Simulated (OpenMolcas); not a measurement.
# Ni⁴⁺ among point charges: CASSCF and CASPT2 levels and susceptibility, part 2 of 2

Aim: the splitting of the states of Ni⁴⁺ in the field of 2 point charges, its lowest levels with spin-orbit coupling and its magnetic susceptibility.

OpenMolcas 26.06; ANO-RCC-VDZP, DKH2, active space 6 electrons in 5 orbitals (3d), orbitals: per spin and parity. Surroundings: 2 point charges of -2.5 e arranged as a linear pair (D∞h), 1.67 Å from the ion. The steps go on from the part before.

### 6 State interaction with spin-orbit coupling

a.inp reads:

```
&RASSI
NrOfJobIphs=3 5 45 50
1 2 3 4 5
1 2 3 4 5 6 7 8 9 10 11 12 13 14 15 16 17 18 19 20 21 22 23 24 25 26 27
28 29 30 31 32 33 34 35 36 37 38 39 40 41 42 43 44 45
1 2 3 4 5 6 7 8 9 10 11 12 13 14 15 16 17 18 19 20 21 22 23 24 25 26 27
28 29 30 31 32 33 34 35 36 37 38 39 40 41 42 43 44 45 46 47 48 49 50
IphNames
JOB001
JOB002
JOB003
EJob
SpinOrbit
DIPRint=1.0
SOCoupling=1000.0
Subsets=2
Property=9
'ANGMOM' 1 'ANGMOM' 2 'ANGMOM' 3 'MLTPL  1' 1 'MLTPL  1' 2 'MLTPL  1' 3
'AMFI' 1 'AMFI' 2 'AMFI' 3
SOProperty=3
'ANGMOM' 1 'ANGMOM' 2 'ANGMOM' 3
```

The log of the run:

```text
SPIN-FREE ENERGIES:
  (Shifted by EMIN (a.u.) =      -1521.3948219043)

 SF State       Relative EMIN(au)   Rel lowest level(eV)    D:o, cm**(-1)      L_eff

     1             0.0000000000        0.0000000000              0.0000         2.0
     2             0.0000000000        0.0000000000              0.0000         2.0
     3             0.0575073400        1.5648544408          12621.4022         2.0
     4             0.0575073400        1.5648544408          12621.4022         2.0
     5             0.0872130909        2.3731891021          19141.0610         2.0
     6             0.1373339364        3.7370467868          30141.3151         4.3
     7             0.1373339364        3.7370467868          30141.3151         4.3
     8             0.1415444302        3.8516201607          31065.4116         4.7
     9             0.1449823808        3.9451715618          31819.9546         4.8
    10             0.1449823808        3.9451715618          31819.9546         4.8
    11             0.1463292319        3.9818212474          32115.5542         4.7
    12             0.1463292319        3.9818212474          32115.5542         4.7
    13             0.1508175553        4.1039547486          33100.6273         4.6
    14             0.1508175553        4.1039547486          33100.6273         4.6
    15             0.1607521241        4.3742881398          35281.0132         2.5
    16             0.1607521241        4.3742881398          35281.0132         2.5
    17             0.1643790304        4.4729812869          36077.0271         1.8
    18             0.1735645794        4.7229328076          38093.0221         3.0
    19             0.1735645794        4.7229328076          38093.0221         3.0
    20             0.1860115699        5.0616326755          40824.8207         5.0
    21             0.1860115699        5.0616326755          40824.8207         5.0
    22             0.1873074249        5.0968946862          41109.2280         3.6
    23             0.1873074249        5.0968946862          41109.2280         3.6
    24             0.1883776966        5.1260182610          41344.1255         3.5
    25             0.1943113530        5.2874812779          42646.4126         2.3
    26             0.1943113530        5.2874812779          42646.4126         2.3
    51             0.1979709897        5.3870650674          43449.6100         5.7
    52             0.2005403360        5.4569805421          44013.5163         5.7
    53             0.2005403360        5.4569805421          44013.5163         5.7
    27             0.2016887089        5.4882293597          44265.5550         3.0
    54             0.2060628342        5.6072553737          45225.5646         5.8
    55             0.2060628342        5.6072553737          45225.5646         5.8
    28             0.2066591896        5.6234830298          45356.4495         4.1
    29             0.2066591896        5.6234830298          45356.4495         4.1
    30             0.2075603321        5.6480043671          45554.2274         3.4
    31             0.2075603321        5.6480043671          45554.2274         3.4
    56             0.2159244356        5.8756032167          47389.9359         5.9
    57             0.2159244356        5.8756032167          47389.9359         5.9
    33             0.2200020025        5.9865594656          48284.8584         4.2
    32             0.2200020025        5.9865594656          48284.8584         4.2
Eigenvalues of complex Hamiltonian:
   -----------------------------------
  (Shifted by EMIN (a.u.) =      -1521.3948219043)

 SO State       Relative EMIN(au)   Rel lowest level(eV)    D:o, cm**(-1)     J-value

     1            -0.0042114910        0.0000000000              0.0000         1.6
     2            -0.0042114910        0.0000000000              0.0000         1.6
     3            -0.0022793797        0.0525754263            424.0494         2.2
     4            -0.0022793797        0.0525754263            424.0494         2.2
     5            -0.0003733664        0.1044406886            842.3710         2.4
     6            -0.0003733664        0.1044406886            842.3710         2.4
     7             0.0015086232        0.1556522344           1255.4199         2.3
     8             0.0015086232        0.1556522344           1255.4199         2.3
     9             0.0033668662        0.2062176033           1663.2571         1.6
    10             0.0033709437        0.2063285585           1664.1521         1.6
    11             0.0552756436        1.6187273959          13055.9169         2.1
    12             0.0552756436        1.6187273959          13055.9169         2.1
    13             0.0560513994        1.6398367859          13226.1756         2.8
    14             0.0560513994        1.6398367859          13226.1756         2.8
    15             0.0568560117        1.6617314021          13402.7676         3.0
    16             0.0568560117        1.6617314021          13402.7676         3.0
    17             0.0574282245        1.6773021055          13528.3538         3.0
    18             0.0582996632        1.7010151598          13719.6125         2.7
    19             0.0589423742        1.7185042166          13860.6713         2.3
    20             0.0589423742        1.7185042166          13860.6713         2.3
    21             0.0870347823        2.4829375854          20026.2422         2.2
    22             0.0870347823        2.4829375854          20026.2422         2.2
    23             0.0872901664        2.4898869408          20082.2925         2.5
    24             0.0872901664        2.4898869408          20082.2925         2.5
    25             0.0873720738        2.4921157533          20100.2691         2.6
    26             0.1320838424        3.7087849594          29913.3680         3.2
    27             0.1320838424        3.7087849594          29913.3680         3.2
    28             0.1368627180        3.8388247899          30962.2100         3.5
    29             0.1368627180        3.8388247899          30962.2100         3.5
    30             0.1403044666        3.9324795386          31717.5865         5.4
    31             0.1405465551        3.9390671024          31770.7188         5.2
    32             0.1405465551        3.9390671024          31770.7188         5.2
    33             0.1415679395        3.9668603892          31994.8868         3.8
    34             0.1415679395        3.9668603891          31994.8868         3.8
    35             0.1425995359        3.9949315563          32221.2960         4.3
    36             0.1425995359        3.9949315563          32221.2960         4.3
    37             0.1427264744        3.9983857306          32249.1558         4.9
    38             0.1427264744        3.9983857306          32249.1558         4.9
    39             0.1446548276        4.0508588925          32672.3804         4.7
    40             0.1446548276        4.0508588925          32672.3804         4.7
    41             0.1459870094        4.0871094073          32964.7605         4.2
Weights of the five most important spin-orbit-free states for each spin-orbit state.

 SO State  Total energy (au)           Spin-free states, spin, and weights
 -------------------------------------------------------------------------------------------------------
    1        -0.004211       2 2.0  0.4990    1 2.0  0.4990   22 1.0  0.0007   23 1.0  0.0007    7 1.0  0.0003
    2        -0.004211       2 2.0  0.4990    1 2.0  0.4990   23 1.0  0.0007   22 1.0  0.0007    7 1.0  0.0003
    3        -0.002279       2 2.0  0.4986    1 2.0  0.4986    4 2.0  0.0006    3 2.0  0.0006   22 1.0  0.0004
    4        -0.002279       1 2.0  0.4986    2 2.0  0.4986    4 2.0  0.0006    3 2.0  0.0006   23 1.0  0.0004
    5        -0.000373       2 2.0  0.7159    1 2.0  0.2807    4 2.0  0.0009    3 2.0  0.0009   19 1.0  0.0005
    6        -0.000373       1 2.0  0.7159    2 2.0  0.2807    3 2.0  0.0009    4 2.0  0.0009   18 1.0  0.0005
    7         0.001509       1 2.0  0.4982    2 2.0  0.4982    4 2.0  0.0009    3 2.0  0.0009   15 1.0  0.0005
    8         0.001509       2 2.0  0.4982    1 2.0  0.4982    3 2.0  0.0009    4 2.0  0.0009   16 1.0  0.0005
    9         0.003367       1 2.0  0.4982    2 2.0  0.4982   16 1.0  0.0009   15 1.0  0.0009    4 2.0  0.0006
   10         0.003371       1 2.0  0.4982    2 2.0  0.4982   16 1.0  0.0009   15 1.0  0.0009    3 2.0  0.0006
   11         0.055276       4 2.0  0.4983    3 2.0  0.4983    1 2.0  0.0007    2 2.0  0.0007   18 1.0  0.0004
   12         0.055276       3 2.0  0.4983    4 2.0  0.4983    1 2.0  0.0007    2 2.0  0.0007   19 1.0  0.0004
```

These steps: 25 s of run time, 1 thread of Arm Neoverse V1, shared host.

States without spin-orbit coupling:

```csv
state,degeneracy,E (cm-1),free-ion L (%)
5Delta,2,0,D (100)
5Pi,2,12621,D (100)
5Sigma,1,19141,D (100)
3Phi,2,30141,H (48)
3Sigma,1,31065,H (83)
3Pi,2,31820,H (86)
3Delta,2,32116,H (74)
3Gamma,2,33101,H (62)
3Pi,2,35281,F (32)
3Sigma,1,36077,P (71)
3Delta,2,38093,F (65)
3H,2,40825,H (100)
3Phi,2,41109,F (75)
3Sigma,1,41344,G (72)
3Pi,2,42646,P (60)
1Sigma,1,43450,I (83)
1Pi,2,44014,I (86)
3Sigma,1,44266,F (61)
1Delta,2,45226,I (90)
3Delta,2,45356,G (66)
3Pi,2,45554,F (51)
1Phi,2,47390,I (92)
3Phi,2,48285,G (63)
1Gamma,2,48499,G (93)
```

With spin-orbit coupling:

```tsv
E (cm-1)	Degeneracy	2S+1	g
0.0	2	5	0.00 0.00 12.01
424.0	2	5	0.00 0.00 8.01
842.4	2	5	0.00 0.00 4.00
1255	2	5	
1663	1	5	
1664	1	5	
13056	2	5	0.00 0.00 10.00
13226	2	5	0.00 0.00 6.01
13403	2	5	0.00 0.00 2.14
13528	1	5	
13720	1	5	
13861	2	5	0.00 0.00 5.87
20026	2	5	0.00 0.00 7.99
20082	2	5	0.00 0.00 4.00
20100	1	5	
29913	2	3	0.00 0.00 9.98
30962	2	3	0.00 0.00 5.99
31718	1	3	
31771	2	3	0.00 0.00 3.76
31995	2	3	0.00 0.00 2.26
32221	2	3	0.00 0.00 7.99
32249	2	3	0.00 0.00 5.53
32672	2	3	0.00 0.00 2.14
32965	1	3
```

The table of states holds 24 of 58 computed; the rest, higher up, is left out. Principal g values are given for doublets only; a zero marks a field direction without first-order Zeeman splitting.

Powder χT (cm³ K/mol): 4.51 at 2 K, 4.52 at 5 K, 4.54 at 10 K, 4.57 at 20 K, 4.68 at 50 K, 4.84 at 100 K, 4.97 at 150 K, 5.05 at 200 K, 5.09 at 250 K, 5.10 at 300 K.

### 7 CASPT2: IPEA 0.25, imaginary shift 0.1 (closed shells correlated: 3s 3p)

a.inp reads:

```
>>> COPY JOB001 $Project.JobIph
&CASPT2
Multistate=5 1 2 3 4 5
NoMult
Frozen=2 3
IPEA=0.25
Imaginary=0.1
MaxIter=60
WThr=0.0 0.3 0.05
PrWF=0.5
NoMix
>>> COPY JOB002 $Project.JobIph
&CASPT2
Multistate=45 1 2 3 4 5 6 7 8 9 10 11 12 13 14 15 16 17 18 19 20 21 22
23 24 25 26 27 28 29 30 31 32 33 34 35 36 37 38 39 40 41 42 43 44 45
NoMult
Frozen=2 3
IPEA=0.25
Imaginary=0.1
MaxIter=60
WThr=0.0 0.3 0.05
PrWF=0.5
NoMix
>>> COPY JOB003 $Project.JobIph
&CASPT2
Multistate=50 1 2 3 4 5 6 7 8 9 10 11 12 13 14 15 16 17 18 19 20 21 22
23 24 25 26 27 28 29 30 31 32 33 34 35 36 37 38 39 40 41 42 43 44 45 46
47 48 49 50
NoMult
Frozen=2 3
IPEA=0.25
Imaginary=0.1
MaxIter=60
WThr=0.0 0.3 0.05
PrWF=0.5
NoMix
```

The log of the run (excerpt; [...] marks lines left out):

```text
[...]
      Active orbitals                            5   0
[...]
      E2 (Variational):          -0.2984089921
      Total energy:           -1521.6932308964
[...]
::    CASPT2 Root  1     Total energy:  -1521.69323090
::    CASPT2 Root  2     Total energy:  -1521.69323186
[...]
::    CASPT2 Root 27     Total energy:  -1521.42514545
::    CASPT2 Root 28     Total energy:  -1521.42218223
::    CASPT2 Root 29     Total energy:  -1521.39419543
::    CASPT2 Root 30     Total energy:  -1521.39889846
```

Time for this run: 6.7 s (1 thread of Arm Neoverse V1, shared host).

SS-CASPT2: lowest energy less the reference's lowest, -0.2984 hartree; reference weights 0.957 to 0.965.

States without spin-orbit coupling:

| state | degeneracy | E (cm-1) | free-ion L (%) |
| --- | --- | --- | --- |
| 5Delta | 2 | 0 | D (100) |
| 5Pi | 2 | 13210 | D (100) |
| 5Sigma | 1 | 19952 | D (100) |
| 3Phi | 2 | 28852 | H (48) |
| 3Sigma | 1 | 29682 | H (83) |
| 3Pi | 2 | 30589 | H (86) |
| 3Delta | 2 | 31185 | H (74) |
| 3Gamma | 2 | 31681 | H (62) |
| 3Sigma | 1 | 31746 | P (71) |
| 3Pi | 2 | 31838 | F (32) |
| 3Delta | 2 | 34840 | F (65) |
| 3Sigma | 1 | 38642 | G (72) |
| 3Pi | 2 | 38868 | P (60) |
| 3Phi | 2 | 39032 | F (75) |
| 3H | 2 | 40268 | H (100) |
| 3Sigma | 1 | 40717 | F (61) |
| 1Sigma | 1 | 41796 | I (83) |
| 1Pi | 2 | 42490 | I (86) |
| 3Pi | 2 | 43044 | F (51) |
| 3Delta | 2 | 43282 | G (66) |
| 1Delta | 2 | 43985 | I (90) |
| 1Gamma | 2 | 45515 | G (93) |
| 1Phi | 2 | 46135 | I (92) |
| 1Pi | 2 | 46318 | G (52) |

With spin-orbit coupling:

| E (cm-1) | Degeneracy | 2S+1 | g |
| --- | --- | --- | --- |
| 0 | 2 | 5 | 0.00 0.00 12.00 |
| 420 | 2 | 5 | 0.00 0.00 8.00 |
| 840 | 2 | 5 | 0.00 0.00 4.00 |
| 1250 | 2 | 5 |  |
| 1660 | 1 | 5 |  |
| 1660 | 1 | 5 |  |
| 13640 | 2 | 5 | 0.00 0.00 10.00 |
| 13810 | 2 | 5 | 0.00 0.00 6.01 |
| 13980 | 2 | 5 | 0.00 0.00 2.15 |
| 14100 | 1 | 5 |  |
| 14300 | 1 | 5 |  |
| 14440 | 2 | 5 | 0.00 0.00 5.85 |
| 20820 | 2 | 5 | 0.00 0.00 7.99 |
| 20870 | 2 | 5 | 0.00 0.00 3.99 |
| 20890 | 1 | 5 |  |
| 28630 | 2 | 3 | 0.00 0.00 9.97 |
| 29670 | 2 | 3 | 0.00 0.00 5.99 |
| 30230 | 1 | 3 |  |
| 30370 | 2 | 3 | 0.00 0.00 3.78 |
| 30700 | 2 | 3 | 0.00 0.00 2.16 |
| 31010 | 2 | 3 | 0.00 0.00 5.74 |
| 31170 | 1 | 3 |  |
| 31290 | 2 | 3 | 0.00 0.00 7.99 |
| 31330 | 2 | 3 | 0.00 0.00 2.55 |

Powder χT (cm³ K/mol): 4.51 at 2 K, 4.52 at 5 K, 4.54 at 10 K, 4.57 at 20 K, 4.68 at 50 K, 4.84 at 100 K, 4.97 at 150 K, 5.05 at 200 K, 5.09 at 250 K, 5.10 at 300 K.

### 8 The methods side by side

A. CASSCF
B. SS-CASPT2, IPEA 0.25, imaginary shift 0.1 (closed shells correlated: 3s 3p)

| method | ground state | first state of that spin (cm-1) | first gap with spin-orbit (cm-1) | χT at 300 K |
| --- | --- | --- | --- | --- |
| A | 5Delta | 5Pi 12620 | 424.0 | 5.10 |
| B | 5Delta | 5Pi 13210 | 424.8 | 5.10 |

### 9 Results

The summary covers parts 1 to 2.

```
                                            quantity                                                                        value
                                              method  SS-CASPT2, IPEA 0.25, imaginary shift 0.1 (closed shells correlated: 3s 3p)
                              spin-free ground state                                           5Delta, 2-fold in its orbital part
first state of the same spin within the active space                                                            5Pi at 13200 cm⁻¹
                                        lowest level                                                2-fold, g = 0.00, 0.00, 12.00
                                          next level                                                                   424.8 cm⁻¹
                                         χT at 300 K                                                               5.10 cm³ K/mol
                           effective moment at 300 K                                                                      6.39 μB
```

Cost by method:

| method | time of its own steps | time with the reference |
| --- | --- | --- |
| A. CASSCF | 25 s | 25 s |
| B. SS-CASPT2, IPEA 0.25, imaginary shift 0.1, +3s 3p | 6.7 s | 32 s |

Times are of one thread on a shared host.

In words: The spin-free ground state (5Delta) comes to 100 % from free-ion D terms and keeps the highest spin of the shell. χT at 300 K is 5.10, against 3.01 cm³ K/mol for the spin alone, so orbital moment adds to it. An active space of the d shell alone favours high spin; real ions in strong fields can be low spin. CASPT2 does not keep the components of a term degenerate, and the means are used. The field of point charges can differ much from that of real complexes. With metal d orbitals alone active, the gaps between spin states are rough; where two lie within a few thousand cm-1, their order is open. This is an electrostatic model: the charges have no orbitals.
